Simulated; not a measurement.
# AlGa (singlet): one geometry, many settings at distance Al1–Ga2 = 4.255 Å, part 2 of 3

Gaussian basis; the settings change from run to run.

**7. MRCISD+Q(relaxed)(4,7)/cc-pVDZ**

The input, in.yaml:

```yaml
crystal:
  periodic: [false, false, false]
  atoms:
    - {symbol: Al, position_ang: [0.000000, 0.000000, 0.000000]}
    - {symbol: Ga, position_ang: [0.000000, 0.000000, 4.255000]}
basis:
  gaussian: {orbitals: cc-pVDZ, fitting: {mean_field: def2-universal-jkfit}}
correlation: {method: fic_mrcisd_q_relaxed, electrons: outside_noble_gas, active_space: {window: {electrons: 4, orbitals: 7}, states: [{multiplicity: 1, weights: [0.5, 1, 1, 0.5]}, {multiplicity: 3, weights: [1]}], root: 3}}
```

On the command line:

```bash
$ dft run in.yaml --threads 1 --pin off --events-out ev --progress --plain --max-ram 2393MiB
```

The log of the run:

```text
Functional definition: HF
  name "HF"
  cite "Fock, Z. Phys. 61, 126 (1930) doi:10.1007/BF01340294"
  parent pbe
  exchange = exact_x
  correlation = 0
394 factors; integrals over basis functions are off by at most 5.8e-2 eV
mean field evaluation 1: about -58913.5523 eV, gradient 3.0e0 eV
mean field evaluation 2: about -58913.6612 eV, gradient 1.2e0 eV
mean field evaluation 4: about -58913.6835 eV, gradient 6.3e-2 eV
mean field evaluation 8: about -58899.1944 eV, gradient 1.6e1 eV
mean field evaluation 16: about -58899.1663 eV, gradient 2.2e-1 eV
mean field evaluation 32: about -58912.5444 eV, gradient 6.4e-1 eV
mean field evaluation 64: about -58901.6120 eV, gradient 5.0e0 eV
mean field evaluation 96: about -58899.6362 eV, gradient 4.7e0 eV
mean field -58913.68350090 eV, -2165.0379355291 hartree, gradient 6.7e-7 eV, S^2 0.000000; 10 other end points of the search recorded, 0 dependent functions left out; unrestricted orbitals would lower it
reference -58913.68350090 eV, -2165.0379355291 hartree; 22, 22 occupied and 23, 23 virtual orbitals, 394 factors
state -58915.25252901 eV, -2165.0955962485 hartree
state -58915.11404391 eV, -2165.0905070151 hartree
state -58915.02182365 eV, -2165.0871179829 hartree
state -58914.93498224 eV, -2165.0839266200 hartree
contracted CI cycle   1: correlation 0.00000000 eV, 0.0000000000 hartree, residual 6.80e0 eV
contracted CI cycle   2: correlation -1.82104097 eV, -0.0669220215 hartree, residual 1.46e0 eV
contracted CI cycle   3: correlation -1.89935202 eV, -0.0697998993 hartree, residual 6.08e-1 eV
contracted CI cycle   4: correlation -1.91286123 eV, -0.0702963537 hartree, residual 2.43e-1 eV
contracted CI cycle   5: correlation -1.91534752 eV, -0.0703877229 hartree, residual 1.07e-1 eV
contracted CI cycle   6: correlation -1.91592906 eV, -0.0704090944 hartree, residual 6.75e-2 eV
contracted CI cycle   7: correlation -1.91624133 eV, -0.0704205701 hartree, residual 6.77e-2 eV
contracted CI cycle   8: correlation -1.91653415 eV, -0.0704313309 hartree, residual 5.89e-2 eV
contracted CI cycle   9: correlation -1.91669241 eV, -0.0704371469 hartree, residual 3.72e-2 eV
contracted CI cycle  10: correlation -1.91674754 eV, -0.0704391728 hartree, residual 1.97e-2 eV
contracted CI cycle  11: correlation -1.91676210 eV, -0.0704397079 hartree, residual 9.39e-3 eV
contracted CI cycle  12: correlation -1.91676588 eV, -0.0704398469 hartree, residual 4.58e-3 eV
contracted CI cycle  13: correlation -1.91676695 eV, -0.0704398864 hartree, residual 2.91e-3 eV
contracted CI cycle  14: correlation -1.91676754 eV, -0.0704399078 hartree, residual 2.38e-3 eV
contracted CI cycle  15: correlation -1.91676789 eV, -0.0704399206 hartree, residual 1.82e-3 eV
contracted CI cycle  16: correlation -1.91676807 eV, -0.0704399273 hartree, residual 1.18e-3 eV
contracted CI cycle  17: correlation -1.91676814 eV, -0.0704399300 hartree, residual 7.12e-4 eV
contracted CI cycle  18: correlation -1.91676817 eV, -0.0704399309 hartree, residual 4.21e-4 eV
contracted CI cycle  19: correlation -1.91676817 eV, -0.0704399312 hartree, residual 2.00e-4 eV
state -58915.25252901 eV, -2165.0955962485 hartree; corrected -58917.33922969 eV, -2165.1722810842 hartree
contracted CI cycle   1: correlation 0.00000000 eV, 0.0000000000 hartree, residual 6.68e0 eV
contracted CI cycle   2: correlation -1.77369262 eV, -0.0651820015 hartree, residual 1.36e0 eV
contracted CI cycle   3: correlation -1.84877118 eV, -0.0679410876 hartree, residual 4.70e-1 eV
contracted CI cycle   4: correlation -1.85628485 eV, -0.0682172099 hartree, residual 2.12e-1 eV
contracted CI cycle   5: correlation -1.85798664 eV, -0.0682797495 hartree, residual 8.74e-2 eV
contracted CI cycle   6: correlation -1.85829678 eV, -0.0682911470 hartree, residual 3.95e-2 eV
contracted CI cycle   7: correlation -1.85838346 eV, -0.0682943326 hartree, residual 2.81e-2 eV
contracted CI cycle   8: correlation -1.85846562 eV, -0.0682973519 hartree, residual 3.21e-2 eV
contracted CI cycle   9: correlation -1.85854394 eV, -0.0683002299 hartree, residual 2.68e-2 eV
contracted CI cycle  10: correlation -1.85858051 eV, -0.0683015741 hartree, residual 1.38e-2 eV
contracted CI cycle  11: correlation -1.85858819 eV, -0.0683018562 hartree, residual 5.45e-3 eV
contracted CI cycle  12: correlation -1.85858922 eV, -0.0683018941 hartree, residual 2.41e-3 eV
contracted CI cycle  13: correlation -1.85858942 eV, -0.0683019015 hartree, residual 9.41e-4 eV
state -58915.11404391 eV, -2165.0905070151 hartree; corrected -58917.13050371 eV, -2165.1646105460 hartree
contracted CI cycle   1: correlation 0.00000000 eV, 0.0000000000 hartree, residual 6.65e0 eV
contracted CI cycle   2: correlation -1.76807396 eV, -0.0649755196 hartree, residual 1.35e0 eV
contracted CI cycle   3: correlation -1.84636674 eV, -0.0678527262 hartree, residual 4.32e-1 eV
contracted CI cycle   4: correlation -1.85289993 eV, -0.0680928163 hartree, residual 1.82e-1 eV
contracted CI cycle   5: correlation -1.85429375 eV, -0.0681440384 hartree, residual 9.38e-2 eV
contracted CI cycle   6: correlation -1.85473011 eV, -0.0681600742 hartree, residual 5.95e-2 eV
contracted CI cycle   7: correlation -1.85505236 eV, -0.0681719168 hartree, residual 7.71e-2 eV
contracted CI cycle   8: correlation -1.85549959 eV, -0.0681883521 hartree, residual 8.95e-2 eV
contracted CI cycle   9: correlation -1.85599585 eV, -0.0682065894 hartree, residual 7.68e-2 eV
contracted CI cycle  10: correlation -1.85629905 eV, -0.0682177319 hartree, residual 4.78e-2 eV
contracted CI cycle  11: correlation -1.85641370 eV, -0.0682219452 hartree, residual 3.13e-2 eV
contracted CI cycle  12: correlation -1.85648414 eV, -0.0682245338 hartree, residual 2.92e-2 eV
contracted CI cycle  13: correlation -1.85656087 eV, -0.0682273536 hartree, residual 3.12e-2 eV
contracted CI cycle  14: correlation -1.85662166 eV, -0.0682295877 hartree, residual 2.32e-2 eV
contracted CI cycle  15: correlation -1.85664596 eV, -0.0682304805 hartree, residual 1.08e-2 eV
contracted CI cycle  16: correlation -1.85665106 eV, -0.0682306680 hartree, residual 5.02e-3 eV
contracted CI cycle  17: correlation -1.85665236 eV, -0.0682307156 hartree, residual 2.70e-3 eV
contracted CI cycle  18: correlation -1.85665272 eV, -0.0682307291 hartree, residual 1.48e-3 eV
contracted CI cycle  19: correlation -1.85665280 eV, -0.0682307318 hartree, residual 8.03e-4 eV
state -58915.02182365 eV, -2165.0871179829 hartree; corrected -58917.03936215 eV, -2165.1612611554 hartree
contracted CI cycle   1: correlation -0.00000000 eV, -0.0000000000 hartree, residual 6.76e0 eV
contracted CI cycle   2: correlation -1.82732133 eV, -0.0671528203 hartree, residual 1.38e0 eV
contracted CI cycle   3: correlation -1.90407822 eV, -0.0699735838 hartree, residual 4.76e-1 eV
contracted CI cycle   4: correlation -1.91209103 eV, -0.0702680493 hartree, residual 2.15e-1 eV
contracted CI cycle   5: correlation -1.91388458 eV, -0.0703339610 hartree, residual 9.20e-2 eV
contracted CI cycle   6: correlation -1.91429667 eV, -0.0703491051 hartree, residual 5.31e-2 eV
contracted CI cycle   7: correlation -1.91449150 eV, -0.0703562651 hartree, residual 4.94e-2 eV
contracted CI cycle   8: correlation -1.91482407 eV, -0.0703684866 hartree, residual 6.79e-2 eV
contracted CI cycle   9: correlation -1.91515110 eV, -0.0703805049 hartree, residual 5.01e-2 eV
contracted CI cycle  10: correlation -1.91526503 eV, -0.0703846917 hartree, residual 2.58e-2 eV
contracted CI cycle  11: correlation -1.91528962 eV, -0.0703855952 hartree, residual 1.17e-2 eV
contracted CI cycle  12: correlation -1.91529469 eV, -0.0703857815 hartree, residual 4.72e-3 eV
contracted CI cycle  13: correlation -1.91529547 eV, -0.0703858102 hartree, residual 1.68e-3 eV
contracted CI cycle  14: correlation -1.91529557 eV, -0.0703858140 hartree, residual 5.61e-4 eV
state -58914.93498224 eV, -2165.0839266200 hartree; corrected -58917.01918990 eV, -2165.1605198388 hartree
state -58915.29314349 eV, -2165.0970888033 hartree
contracted CI cycle   1: correlation 0.00000000 eV, 0.0000000000 hartree, residual 6.71e0 eV
contracted CI cycle   2: correlation -1.78647559 eV, -0.0656517669 hartree, residual 1.36e0 eV
contracted CI cycle   3: correlation -1.85716165 eV, -0.0682494318 hartree, residual 5.50e-1 eV
contracted CI cycle   4: correlation -1.86841426 eV, -0.0686629578 hartree, residual 2.08e-1 eV
contracted CI cycle   5: correlation -1.87012329 eV, -0.0687257634 hartree, residual 7.92e-2 eV
contracted CI cycle   6: correlation -1.87037146 eV, -0.0687348832 hartree, residual 3.18e-2 eV
contracted CI cycle   7: correlation -1.87043213 eV, -0.0687371131 hartree, residual 2.10e-2 eV
contracted CI cycle   8: correlation -1.87047190 eV, -0.0687385744 hartree, residual 2.07e-2 eV
contracted CI cycle   9: correlation -1.87050198 eV, -0.0687396800 hartree, residual 1.52e-2 eV
contracted CI cycle  10: correlation -1.87051361 eV, -0.0687401071 hartree, residual 8.54e-3 eV
contracted CI cycle  11: correlation -1.87051678 eV, -0.0687402237 hartree, residual 4.10e-3 eV
contracted CI cycle  12: correlation -1.87051742 eV, -0.0687402474 hartree, residual 1.57e-3 eV
contracted CI cycle  13: correlation -1.87051752 eV, -0.0687402511 hartree, residual 6.00e-4 eV
state -58915.29314349 eV, -2165.0970888033 hartree; corrected -58917.32296646 eV, -2165.1716834214 hartree
state -58915.14284357 eV, -2165.0915653830 hartree
state -58914.92686435 eV, -2165.0836282932 hartree
state -58914.88490892 eV, -2165.0820864594 hartree
state -58914.80469452 eV, -2165.0791386348 hartree
contracted CI cycle   1: correlation 0.00000000 eV, 0.0000000000 hartree, residual 6.99e0 eV
contracted CI cycle   2: correlation -1.90430752 eV, -0.0699820104 hartree, residual 1.56e0 eV
contracted CI cycle   3: correlation -1.99975010 eV, -0.0734894608 hartree, residual 6.36e-1 eV
contracted CI cycle   4: correlation -2.01396234 eV, -0.0740117510 hartree, residual 2.81e-1 eV
contracted CI cycle   5: correlation -2.01704396 eV, -0.0741249982 hartree, residual 1.10e-1 eV
contracted CI cycle   6: correlation -2.01753771 eV, -0.0741431434 hartree, residual 5.27e-2 eV
contracted CI cycle   7: correlation -2.01766315 eV, -0.0741477530 hartree, residual 3.19e-2 eV
contracted CI cycle   8: correlation -2.01774019 eV, -0.0741505842 hartree, residual 2.73e-2 eV
contracted CI cycle   9: correlation -2.01779105 eV, -0.0741524535 hartree, residual 2.18e-2 eV
contracted CI cycle  10: correlation -2.01781208 eV, -0.0741532261 hartree, residual 1.11e-2 eV
contracted CI cycle  11: correlation -2.01781630 eV, -0.0741533812 hartree, residual 4.76e-3 eV
contracted CI cycle  12: correlation -2.01781717 eV, -0.0741534134 hartree, residual 2.45e-3 eV
contracted CI cycle  13: correlation -2.01781743 eV, -0.0741534230 hartree, residual 1.47e-3 eV
contracted CI cycle  14: correlation -2.01781757 eV, -0.0741534280 hartree, residual 1.09e-3 eV
state -58915.14284357 eV, -2165.0915653830 hartree; corrected -58917.34538565 eV, -2165.1725073117 hartree
contracted CI cycle   1: correlation -0.00000000 eV, -0.0000000000 hartree, residual 6.97e0 eV
contracted CI cycle   2: correlation -1.92029425 eV, -0.0705695120 hartree, residual 1.50e0 eV
contracted CI cycle   3: correlation -2.01468870 eV, -0.0740384442 hartree, residual 5.26e-1 eV
contracted CI cycle   4: correlation -2.02414226 eV, -0.0743858560 hartree, residual 2.33e-1 eV
contracted CI cycle   5: correlation -2.02610441 eV, -0.0744579636 hartree, residual 1.03e-1 eV
contracted CI cycle   6: correlation -2.02649520 eV, -0.0744723250 hartree, residual 3.99e-2 eV
contracted CI cycle   7: correlation -2.02656874 eV, -0.0744750276 hartree, residual 2.04e-2 eV
contracted CI cycle   8: correlation -2.02660232 eV, -0.0744762614 hartree, residual 1.80e-2 eV
contracted CI cycle   9: correlation -2.02664007 eV, -0.0744776487 hartree, residual 1.99e-2 eV
contracted CI cycle  10: correlation -2.02666178 eV, -0.0744784466 hartree, residual 1.07e-2 eV
contracted CI cycle  11: correlation -2.02666624 eV, -0.0744786106 hartree, residual 4.45e-3 eV
contracted CI cycle  12: correlation -2.02666708 eV, -0.0744786415 hartree, residual 2.08e-3 eV
contracted CI cycle  13: correlation -2.02666725 eV, -0.0744786479 hartree, residual 9.11e-4 eV
state -58914.92686435 eV, -2165.0836282932 hartree; corrected -58917.14141145 eV, -2165.1650113980 hartree
contracted CI cycle   1: correlation -0.00000000 eV, -0.0000000000 hartree, residual 6.96e0 eV
contracted CI cycle   2: correlation -1.91333629 eV, -0.0703138116 hartree, residual 1.50e0 eV
contracted CI cycle   3: correlation -2.00874677 eV, -0.0738200824 hartree, residual 5.37e-1 eV
contracted CI cycle   4: correlation -2.01955461 eV, -0.0742172632 hartree, residual 2.37e-1 eV
contracted CI cycle   5: correlation -2.02184920 eV, -0.0743015876 hartree, residual 1.09e-1 eV
contracted CI cycle   6: correlation -2.02256950 eV, -0.0743280583 hartree, residual 7.59e-2 eV
contracted CI cycle   7: correlation -2.02313149 eV, -0.0743487110 hartree, residual 8.89e-2 eV
contracted CI cycle   8: correlation -2.02386223 eV, -0.0743755653 hartree, residual 8.39e-2 eV
contracted CI cycle   9: correlation -2.02422263 eV, -0.0743888096 hartree, residual 3.74e-2 eV
contracted CI cycle  10: correlation -2.02427312 eV, -0.0743906651 hartree, residual 1.41e-2 eV
contracted CI cycle  11: correlation -2.02427986 eV, -0.0743909128 hartree, residual 4.78e-3 eV
contracted CI cycle  12: correlation -2.02428076 eV, -0.0743909458 hartree, residual 1.58e-3 eV
contracted CI cycle  13: correlation -2.02428086 eV, -0.0743909494 hartree, residual 7.87e-4 eV
state -58914.88490892 eV, -2165.0820864594 hartree; corrected -58917.09820109 eV, -2165.1634234467 hartree
contracted CI cycle   1: correlation 0.00000000 eV, 0.0000000000 hartree, residual 6.98e0 eV
contracted CI cycle   2: correlation -1.95237407 eV, -0.0717484236 hartree, residual 1.48e0 eV
contracted CI cycle   3: correlation -2.04659266 eV, -0.0752108930 hartree, residual 4.88e-1 eV
contracted CI cycle   4: correlation -2.05446882 eV, -0.0755003365 hartree, residual 2.19e-1 eV
contracted CI cycle   5: correlation -2.05617777 eV, -0.0755631392 hartree, residual 9.38e-2 eV
contracted CI cycle   6: correlation -2.05650351 eV, -0.0755751102 hartree, residual 3.34e-2 eV
contracted CI cycle   7: correlation -2.05655223 eV, -0.0755769004 hartree, residual 1.75e-2 eV
contracted CI cycle   8: correlation -2.05657516 eV, -0.0755777433 hartree, residual 1.56e-2 eV
contracted CI cycle   9: correlation -2.05660897 eV, -0.0755789857 hartree, residual 1.96e-2 eV
contracted CI cycle  10: correlation -2.05662661 eV, -0.0755796340 hartree, residual 1.15e-2 eV
contracted CI cycle  11: correlation -2.05663121 eV, -0.0755798029 hartree, residual 4.43e-3 eV
contracted CI cycle  12: correlation -2.05663186 eV, -0.0755798270 hartree, residual 1.66e-3 eV
contracted CI cycle  13: correlation -2.05663196 eV, -0.0755798306 hartree, residual 6.63e-4 eV
state -58914.80469452 eV, -2165.0791386348 hartree; corrected -58917.05718274 eV, -2165.1619160500 hartree
state -58915.13870337 eV, -2165.0914132334 hartree
contracted CI cycle   1: correlation 0.00000000 eV, 0.0000000000 hartree, residual 6.96e0 eV
contracted CI cycle   2: correlation -1.90553153 eV, -0.0700269923 hartree, residual 1.45e0 eV
contracted CI cycle   3: correlation -1.99216539 eV, -0.0732107279 hartree, residual 5.67e-1 eV
contracted CI cycle   4: correlation -2.00364835 eV, -0.0736327189 hartree, residual 2.53e-1 eV
contracted CI cycle   5: correlation -2.00622321 eV, -0.0737273431 hartree, residual 9.86e-2 eV
contracted CI cycle   6: correlation -2.00659112 eV, -0.0737408636 hartree, residual 3.54e-2 eV
contracted CI cycle   7: correlation -2.00666193 eV, -0.0737434658 hartree, residual 2.12e-2 eV
contracted CI cycle   8: correlation -2.00670278 eV, -0.0737449670 hartree, residual 2.05e-2 eV
contracted CI cycle   9: correlation -2.00673905 eV, -0.0737463000 hartree, residual 1.48e-2 eV
contracted CI cycle  10: correlation -2.00674811 eV, -0.0737466329 hartree, residual 6.48e-3 eV
contracted CI cycle  11: correlation -2.00674978 eV, -0.0737466941 hartree, residual 2.80e-3 eV
contracted CI cycle  12: correlation -2.00675009 eV, -0.0737467055 hartree, residual 1.11e-3 eV
state -58915.13870337 eV, -2165.0914132334 hartree; corrected -58917.32777595 eV, -2165.1718601669 hartree
state -58915.14284357 eV, -2165.0915653830 hartree; corrected -58917.34538565 eV, -2165.1725073117 hartree
state -58914.92686435 eV, -2165.0836282932 hartree; corrected -58917.14141145 eV, -2165.1650113980 hartree
state -58914.88490892 eV, -2165.0820864594 hartree; corrected -58917.09820109 eV, -2165.1634234467 hartree
state -58914.80469452 eV, -2165.0791386348 hartree; corrected -58917.05718274 eV, -2165.1619160500 hartree
state -58915.13870337 eV, -2165.0914132334 hartree; corrected -58917.32777595 eV, -2165.1718601669 hartree
WARN: the results are in doubt because another end's mean lies 0.150 eV lower, and its corrected mean 0.024 eV higher
Total energy: -58917.05718274 eV, -2165.1619160500 hartree
In doubt: another end's mean lies 0.150 eV lower, and its corrected mean 0.024 eV higher
```

Run time: 21 s. Hardware: 1 thread of Arm Neoverse V2, shared host.

From the report: 225 determinants; active occupations (of the averaged states) 1.92, 0.83, 0.49, 0.37, 0.17, 0.16, 0.05. The program marks this result as in doubt; its last lines say why.

(Continued in part 3 of 3.)
